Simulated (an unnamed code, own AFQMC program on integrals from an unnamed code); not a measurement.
**SbH (singlet): AFQMC on the coupled-cluster ladder at distance Sb1–H2 = 1.713 Å, def2-SVP**

Aim: compute SbH (singlet) with auxiliary-field quantum Monte Carlo on the same integrals as coupled cluster, and set the energies side by side.

Method: def2-SVP, frozen cores; program: unnamed code, Gaussian basis, and an in-house AFQMC program on its integrals; all values are calculated.

To be run: Full CI; PBE (unrestricted); r2SCAN (unrestricted); PBE0 (unrestricted); B3LYP (unrestricted); wB97M-V (unrestricted); B2PLYP (unrestricted); CCSD(T) on RHF; Full CI; CCSDT(Q) on RHF; CCSDTQ on RHF; Phaseless AFQMC, CISD trial on RHF; Phaseless AFQMC, single-determinant trial on RHF; Free-projection AFQMC, CISD trial on RHF; Phaseless AFQMC, CID trial on RHF; UHF; CCSD(T) on UHF; CCSDT(Q) on UHF; CCSDTQ on UHF; Phaseless AFQMC, CISD trial on UHF; Phaseless AFQMC, single-determinant trial on UHF; Free-projection AFQMC, CISD trial on UHF.

10 further runs of the same task are left out: 10 that didn't finish.

## 1. The geometry

The geometry derives from a PBE0/def2-TZVP stationary point (not a proven minimum). One bond is set to the value named and the two fragments are kept rigid. No spin-orbit coupling is included. Elements past krypton take def2 core potentials.

2 atoms, charge 0, spin multiplicity 1.

Atoms are counted from 1 here; the program's logs count them from 0.

Bond lengths: Sb1–H2 1.713 Å.

## 2. Full CI

Contents of in.yaml:

```yaml
crystal:
  periodic: [false, false, false]
  atoms:
    - {symbol: Sb, position_ang: [0.000000, 0.000000, 0.000000]}
    - {symbol: H, position_ang: [0.000000, 0.000000, 1.713000]}
basis:
  gaussian: {orbitals: def2-SVP}
correlation: {method: fci, electrons: outside_noble_gas}
```

Command:

```sh
$ dft run in.yaml --threads 1 --pin off --events-out ev --progress --plain --max-ram 24576MiB --backend cuda --devices 0, --max-vram 18GiB
```

Output, shortened:

```text
Functional definition: HF
  name "HF"
  cite "Fock, Z. Phys. 61, 126 (1930) doi:10.1007/BF01340294"
  parent pbe
[...]
660 factors; integrals over basis functions are off by at most 2.5e-7 eV
[...]
mean field -6524.35034647 eV, -239.7654528693 hartree, gradient 7.9e-6 eV, S^2 0.000000; 2 other end points of the search recorded, 0 dependent functions left out; unrestricted orbitals would lower it
[...]
unrestricted determinant -6525.63921646 eV, -239.8128179676 hartree, S^2 1.0217
9 core orbitals not correlated: weight in the atoms' cores, before any rotation towards them, 1.000 or more for the frozen orbitals, at most 0.000 for the correlated occupied ones
reference -6524.35034647 eV, -239.7654528693 hartree; 3, 3 occupied and 19, 19 virtual orbitals, 660 factors
state -6527.36704114 eV, -239.8763143537 hartree
Total energy: -6527.36704114 eV, -239.8763143537 hartree
```

Run time: 22 s. Hardware: 1 × NVIDIA H100 80GB HBM3 with 1 thread of AMD EPYC 7R13 (Zen 3), shared host; peak host memory 1.5 GiB.

From the report: 594,800 determinants, symmetry A1.

## 3. PBE (unrestricted)

in.yaml: that of step 2 with these lines changed.

```diff
@@ -7,2 +7,4 @@
   gaussian: {orbitals: def2-SVP}
-correlation: {method: fci, electrons: outside_noble_gas}
+magnetization: {spin_polarized: true, initial_magnetization: 0}
+hamiltonian: {xc: {name: PBE}}
+output: {orbitals: {seedname: orbitals}}
```

Command:

```sh
$ dft run in.yaml --threads 1 --pin off --events-out ev --progress --plain --max-ram 8192MiB --backend cpu
```

Output, shortened:

```text
Functional definition: PBE
  name "PBE"
  cite "Perdew, Burke & Ernzerhof, Phys. Rev. Lett. 77, 3865 (1996) doi:10.1103/PhysRevLett.77.3865"
  parent pbe
[...]
374 factors; their error is unknown
[...]
mean field -6552.05847423 eV, -240.7837077833 hartree, gradient 2.8e-5 eV, S^2 1.003736; 7 other end points of the search recorded, 0 dependent functions left out
reference -6552.05849859 eV, -240.7837086783 hartree; 12, 12 occupied and 19, 19 virtual orbitals, 374 factors
Total energy: -6552.05849859 eV, -240.7837086783 hartree
```

It took 1.5 s on 1 thread of AMD EPYC 7R13 (Zen 3), shared host; peak memory 1.5 GiB.

From the report: ⟨S²⟩ of the determinant 1.004 (pure singlet: 0.00). The determinant is far from a pure spin state, so its energy mixes those of several spin states (harmless only where they are near-degenerate, as at dissociation).

## 4. r2SCAN (unrestricted)

in.yaml: that of step 3 with these lines changed.

```diff
@@ -8,3 +8,2 @@
 magnetization: {spin_polarized: true, initial_magnetization: 0}
-hamiltonian: {xc: {name: PBE}}
-output: {orbitals: {seedname: orbitals}}
+hamiltonian: {xc: {name: r2SCAN}}
```

The command is unchanged.

Output, shortened:

```text
Functional definition: r2SCAN
  name "r2SCAN"
  cite "Furness, Kaplan, Ning, Perdew & Sun, J. Phys. Chem. Lett. 11, 8208 (2020) doi:10.1021/acs.jpclett.0c02405"
  cite "Furness, Kaplan, Ning, Perdew & Sun, J. Phys. Chem. Lett. 11, 9248 (2020) doi:10.1021/acs.jpclett.0c03077"
  parent r2scan
[...]
374 factors; their error is unknown
[...]
mean field -6554.88670059 eV, -240.8876431849 hartree, gradient 1.2e-5 eV, S^2 1.008453; 4 other end points of the search recorded, 0 dependent functions left out
reference -6554.88670874 eV, -240.8876434845 hartree; 12, 12 occupied and 19, 19 virtual orbitals, 374 factors
Total energy: -6554.88670874 eV, -240.8876434845 hartree
```

Wall time 3.2 s (1 thread of AMD EPYC 7R13 (Zen 3), shared host); peak memory 1.5 GiB.

From the report: ⟨S²⟩ of the determinant 1.008 (pure singlet: 0.00). The determinant is far from a pure spin state, so its energy mixes those of several spin states (harmless only where they are near-degenerate, as at dissociation).

## 5. PBE0 (unrestricted)

in.yaml: that of step 4 with these lines changed.

```diff
@@ -8,2 +8,3 @@
 magnetization: {spin_polarized: true, initial_magnetization: 0}
-hamiltonian: {xc: {name: r2SCAN}}
+hamiltonian: {xc: {name: PBE0}}
+output: {orbitals: {seedname: orbitals}}
```

The command is unchanged.

Output, shortened:

```text
Functional definition: PBE0
  name "PBE0"
  cite "Adamo & Barone, J. Chem. Phys. 110, 6158 (1999) doi:10.1063/1.478522"
  cite "Perdew, Burke & Ernzerhof, Phys. Rev. Lett. 77, 3865 (1996) doi:10.1103/PhysRevLett.77.3865"
  parent pbe
[...]
385 factors; integrals over basis functions are off by at most 5.9e-4 eV
[...]
mean field -6552.46874312 eV, -240.7987848868 hartree, gradient 5.8e-5 eV, S^2 1.006451; 4 other end points of the search recorded, 0 dependent functions left out
reference -6552.46876137 eV, -240.7987855575 hartree; 12, 12 occupied and 19, 19 virtual orbitals, 385 factors
Total energy: -6552.46876137 eV, -240.7987855575 hartree
```

Wall time 1.7 s (1 thread of AMD EPYC 7R13 (Zen 3), shared host); peak memory 1.5 GiB.

From the report: ⟨S²⟩ of the determinant 1.006 (pure singlet: 0.00). The determinant is far from a pure spin state, so its energy mixes those of several spin states (harmless only where they are near-degenerate, as at dissociation).

## 6. B3LYP (unrestricted)

in.yaml: that of step 5 with these lines changed.

```diff
@@ -8,3 +8,2 @@
 magnetization: {spin_polarized: true, initial_magnetization: 0}
-hamiltonian: {xc: {name: PBE0}}
-output: {orbitals: {seedname: orbitals}}
+hamiltonian: {xc: {name: B3LYP}}
```

Same command.

Output, shortened:

```text
Functional definition: B3LYP
  name "B3LYP"
  cite "Stephens, Devlin, Chabalowski & Frisch, J. Phys. Chem. 98, 11623 (1994) doi:10.1021/j100096a001"
  cite "Becke, Phys. Rev. A 38, 3098 (1988) doi:10.1103/PhysRevA.38.3098"
  cite "Lee, Yang & Parr, Phys. Rev. B 37, 785 (1988) doi:10.1103/PhysRevB.37.785"
  cite "Vosko, Wilk & Nusair, Can. J. Phys. 58, 1200 (1980) doi:10.1139/p80-159"
[...]
385 factors; integrals over basis functions are off by at most 5.9e-4 eV
[...]
mean field -6554.64548707 eV, -240.8787787515 hartree, gradient 3.1e-5 eV, S^2 1.004231; 4 other end points of the search recorded, 0 dependent functions left out
reference -6554.64565357 eV, -240.8787848704 hartree; 12, 12 occupied and 19, 19 virtual orbitals, 385 factors
Total energy: -6554.64565357 eV, -240.8787848704 hartree
```

Wall time 1.8 s (1 thread of AMD EPYC 7R13 (Zen 3), shared host); peak memory 1.5 GiB.

From the report: ⟨S²⟩ of the determinant 1.004 (pure singlet: 0.00). The determinant is far from a pure spin state, so its energy mixes those of several spin states (harmless only where they are near-degenerate, as at dissociation).

## 7. wB97M-V (unrestricted)

in.yaml: that of step 6 with these lines changed.

```diff
@@ -8,2 +8,3 @@
 magnetization: {spin_polarized: true, initial_magnetization: 0}
-hamiltonian: {xc: {name: B3LYP}}
+hamiltonian: {xc: {name: wB97M-V}}
+output: {orbitals: {seedname: orbitals}}
```

Launched as before.

Output, shortened:

```text
Functional definition: wB97M-V
  name "wB97M-V"
  cite "Mardirossian & Head-Gordon, J. Chem. Phys. 144, 214110 (2016) doi:10.1063/1.4952647"
  cite "Becke, J. Chem. Phys. 107, 8554 (1997) doi:10.1063/1.475007"
  cite "Vydrov & Van Voorhis, J. Chem. Phys. 133, 244103 (2010) doi:10.1063/1.3521275"
  # Of w^i u^j: cxij and so on, Table III.
[...]
  gx(w, u) = 1 - cx + cx01*u + cx10*w
[...]
385 factors; integrals over basis functions are off by at most 5.9e-4 eV
94 factors; integrals over basis functions are off by at most 9.9e-6 eV
[...]
mean field -6551.18734300 eV, -240.7516943010 hartree, gradient 5.0e-5 eV, S^2 1.005418; 3 other end points of the search recorded, 0 dependent functions left out
reference -6551.18736862 eV, -240.7516952425 hartree; 12, 12 occupied and 19, 19 virtual orbitals, 385 factors
Total energy: -6551.18736862 eV, -240.7516952425 hartree
```

Wall time 4 s (1 thread of AMD EPYC 7R13 (Zen 3), shared host); peak memory 1.5 GiB.

From the report: ⟨S²⟩ of the determinant 1.005 (pure singlet: 0.00). The determinant is far from a pure spin state, so its energy mixes those of several spin states (harmless only where they are near-degenerate, as at dissociation).

## 8. B2PLYP (unrestricted)

in.yaml: that of step 7 with these lines changed.

```diff
@@ -8,3 +8,3 @@
 magnetization: {spin_polarized: true, initial_magnetization: 0}
-hamiltonian: {xc: {name: wB97M-V}}
-output: {orbitals: {seedname: orbitals}}
+hamiltonian: {xc: {name: B2PLYP}}
+correlation: {electrons: outside_noble_gas}
```

The command is unchanged.

Output, shortened:

```text
Functional definition: B2PLYP
  name "B2PLYP"
  cite "Grimme, J. Chem. Phys. 124, 034108 (2006) doi:10.1063/1.2148954"
  cite "Becke, Phys. Rev. A 38, 3098 (1988) doi:10.1103/PhysRevA.38.3098"
  cite "Lee, Yang & Parr, Phys. Rev. B 37, 785 (1988) doi:10.1103/PhysRevB.37.785"
[...]
385 factors; integrals over basis functions are off by at most 5.9e-4 eV
[...]
mean field -6543.93618265 eV, -240.4852190730 hartree, gradient 8.0e-7 eV, S^2 1.009282; 3 other end points of the search recorded, 0 dependent functions left out
9 core orbitals not correlated: weight in the atoms' cores, before any rotation towards them, 1.000 or more for the frozen orbitals, at most 0.000 for the correlated occupied ones
reference -6543.93628877 eV, -240.4852229729 hartree; 3, 3 occupied and 19, 19 virtual orbitals, 385 factors
second order -2.17004249 eV of doubles, -0.00000000 eV of singles
Total energy: -6544.52220024 eV, -240.5067548224 hartree
```

It took 1.3 s on 1 thread of AMD EPYC 7R13 (Zen 3), shared host; peak memory 1.5 GiB.

From the report: ⟨S²⟩ of the determinant 1.009 (pure singlet: 0.00). The determinant is far from a pure spin state, so its energy mixes those of several spin states (harmless only where they are near-degenerate, as at dissociation).

## 9. CCSD(T) on RHF

Contents of in.yaml:

```yaml
crystal:
  periodic: [false, false, false]
  atoms:
    - {symbol: Sb, position_ang: [0.000000, 0.000000, 0.000000]}
    - {symbol: H, position_ang: [0.000000, 0.000000, 1.713000]}
basis:
  gaussian: {orbitals: def2-SVP}
magnetization: {spin_polarized: false}
correlation: {method: ccsd_t, electrons: outside_noble_gas, hamiltonian_folder: ham}
```

Command:

```sh
$ dft run in.yaml --threads 1 --pin off --events-out ev --progress --plain --max-ram 24576MiB --backend cuda --devices 0, --max-vram 18GiB
```

Output, shortened:

```text
Functional definition: HF
  name "HF"
  cite "Fock, Z. Phys. 61, 126 (1930) doi:10.1007/BF01340294"
  parent pbe
[...]
385 factors; integrals over basis functions are off by at most 5.9e-4 eV
[...]
mean field -6524.35032165 eV, -239.7654519573 hartree, gradient 7.8e-6 eV, S^2 0.000000; 2 other end points of the search recorded, 0 dependent functions left out; unrestricted orbitals would lower it
[...]
reference -6524.35032165 eV, -239.7654519573 hartree; 3, 3 occupied and 19, 19 virtual orbitals, 385 factors
second order -2.02353323 eV of doubles, -0.00000000 eV of singles
cycle   1  -2.43862186 eV  change   -4.2e-1 eV  update   6.4e-2
[...]
cycle  12  -2.75994134 eV  change    1.1e-6 eV  update   8.5e-7
perturbative correction -0.13552579 eV, -0.0049804810 hartree
Total energy: -6527.24578879 eV, -239.8718584118 hartree
```

Run time: 21 s. Hardware: 1 × NVIDIA H100 80GB HBM3 with 1 thread of AMD EPYC 7R13 (Zen 3), shared host; peak host memory 1.5 GiB.

From the report: correlation -2.8955 eV; T1 0.010; largest double amplitude 0.43.

This run also writes the integrals to the folder ham.

## 10. Full CI

Contents of in.yaml:

```yaml
hamiltonian:
  integrals:
    folder: ../ham
correlation: {method: fci}
```

Launched as before.

Output:

```text
Functional definition: HF
  name "HF"
  cite "Fock, Z. Phys. 61, 126 (1930) doi:10.1007/BF01340294"
  parent pbe
  exchange = exact_x
  correlation = 0
reference -6524.35032165 eV, -239.7654519573 hartree; 3, 3 occupied and 19, 19 virtual orbitals, 385 factors
state -6527.36701512 eV, -239.8763133974 hartree
Total energy: -6527.36701512 eV, -239.8763133974 hartree
```

Run time: 19 s. Hardware: 1 × NVIDIA H100 80GB HBM3 with 1 thread of AMD EPYC 7R13 (Zen 3), shared host; peak host memory 1.5 GiB.

From the report: 594,800 determinants.

## 11. CCSDT(Q) on RHF

Contents of in.yaml:

```yaml
crystal:
  periodic: [false, false, false]
  atoms:
    - {symbol: Sb, position_ang: [0.000000, 0.000000, 0.000000]}
    - {symbol: H, position_ang: [0.000000, 0.000000, 1.713000]}
basis:
  gaussian: {orbitals: def2-SVP}
magnetization: {spin_polarized: false}
correlation: {method: ccsdt_q, electrons: outside_noble_gas}
```

The command is unchanged.

Output, shortened:

```text
Functional definition: HF
  name "HF"
  cite "Fock, Z. Phys. 61, 126 (1930) doi:10.1007/BF01340294"
  parent pbe
[...]
660 factors; integrals over basis functions are off by at most 2.5e-7 eV
[...]
mean field -6524.35034647 eV, -239.7654528693 hartree, gradient 7.9e-6 eV, S^2 0.000000; 2 other end points of the search recorded, 0 dependent functions left out; unrestricted orbitals would lower it
unrestricted determinant -6525.63921646 eV, -239.8128179676 hartree, S^2 1.0217
[...]
reference -6524.35034647 eV, -239.7654528693 hartree; 3, 3 occupied and 19, 19 virtual orbitals, 660 factors
second order -2.02354877 eV of doubles, -0.00000000 eV of singles
cycle   1  -2.43862881 eV  change   -4.2e-1 eV  update   6.6e-2
[...]
cycle  21  -3.01105083 eV  change    7.5e-8 eV  update   4.0e-8
perturbative correction -0.00783599 eV, -0.0002879675 hartree
WARN: these amplitudes may be one of several solutions (largest doubles amplitude 0.95, level shift 0.00 eV)
Total energy: -6527.36923329 eV, -239.8763949137 hartree
```

It took 19 s on 1 × NVIDIA H100 80GB HBM3 with 1 thread of AMD EPYC 7R13 (Zen 3), shared host; peak host memory 1.5 GiB.

From the report: correlation -3.0189 eV; T1 0.010; largest double amplitude 0.95. The report flags that the cluster equations may have other roots.

(Continued in part 2 of 3.)
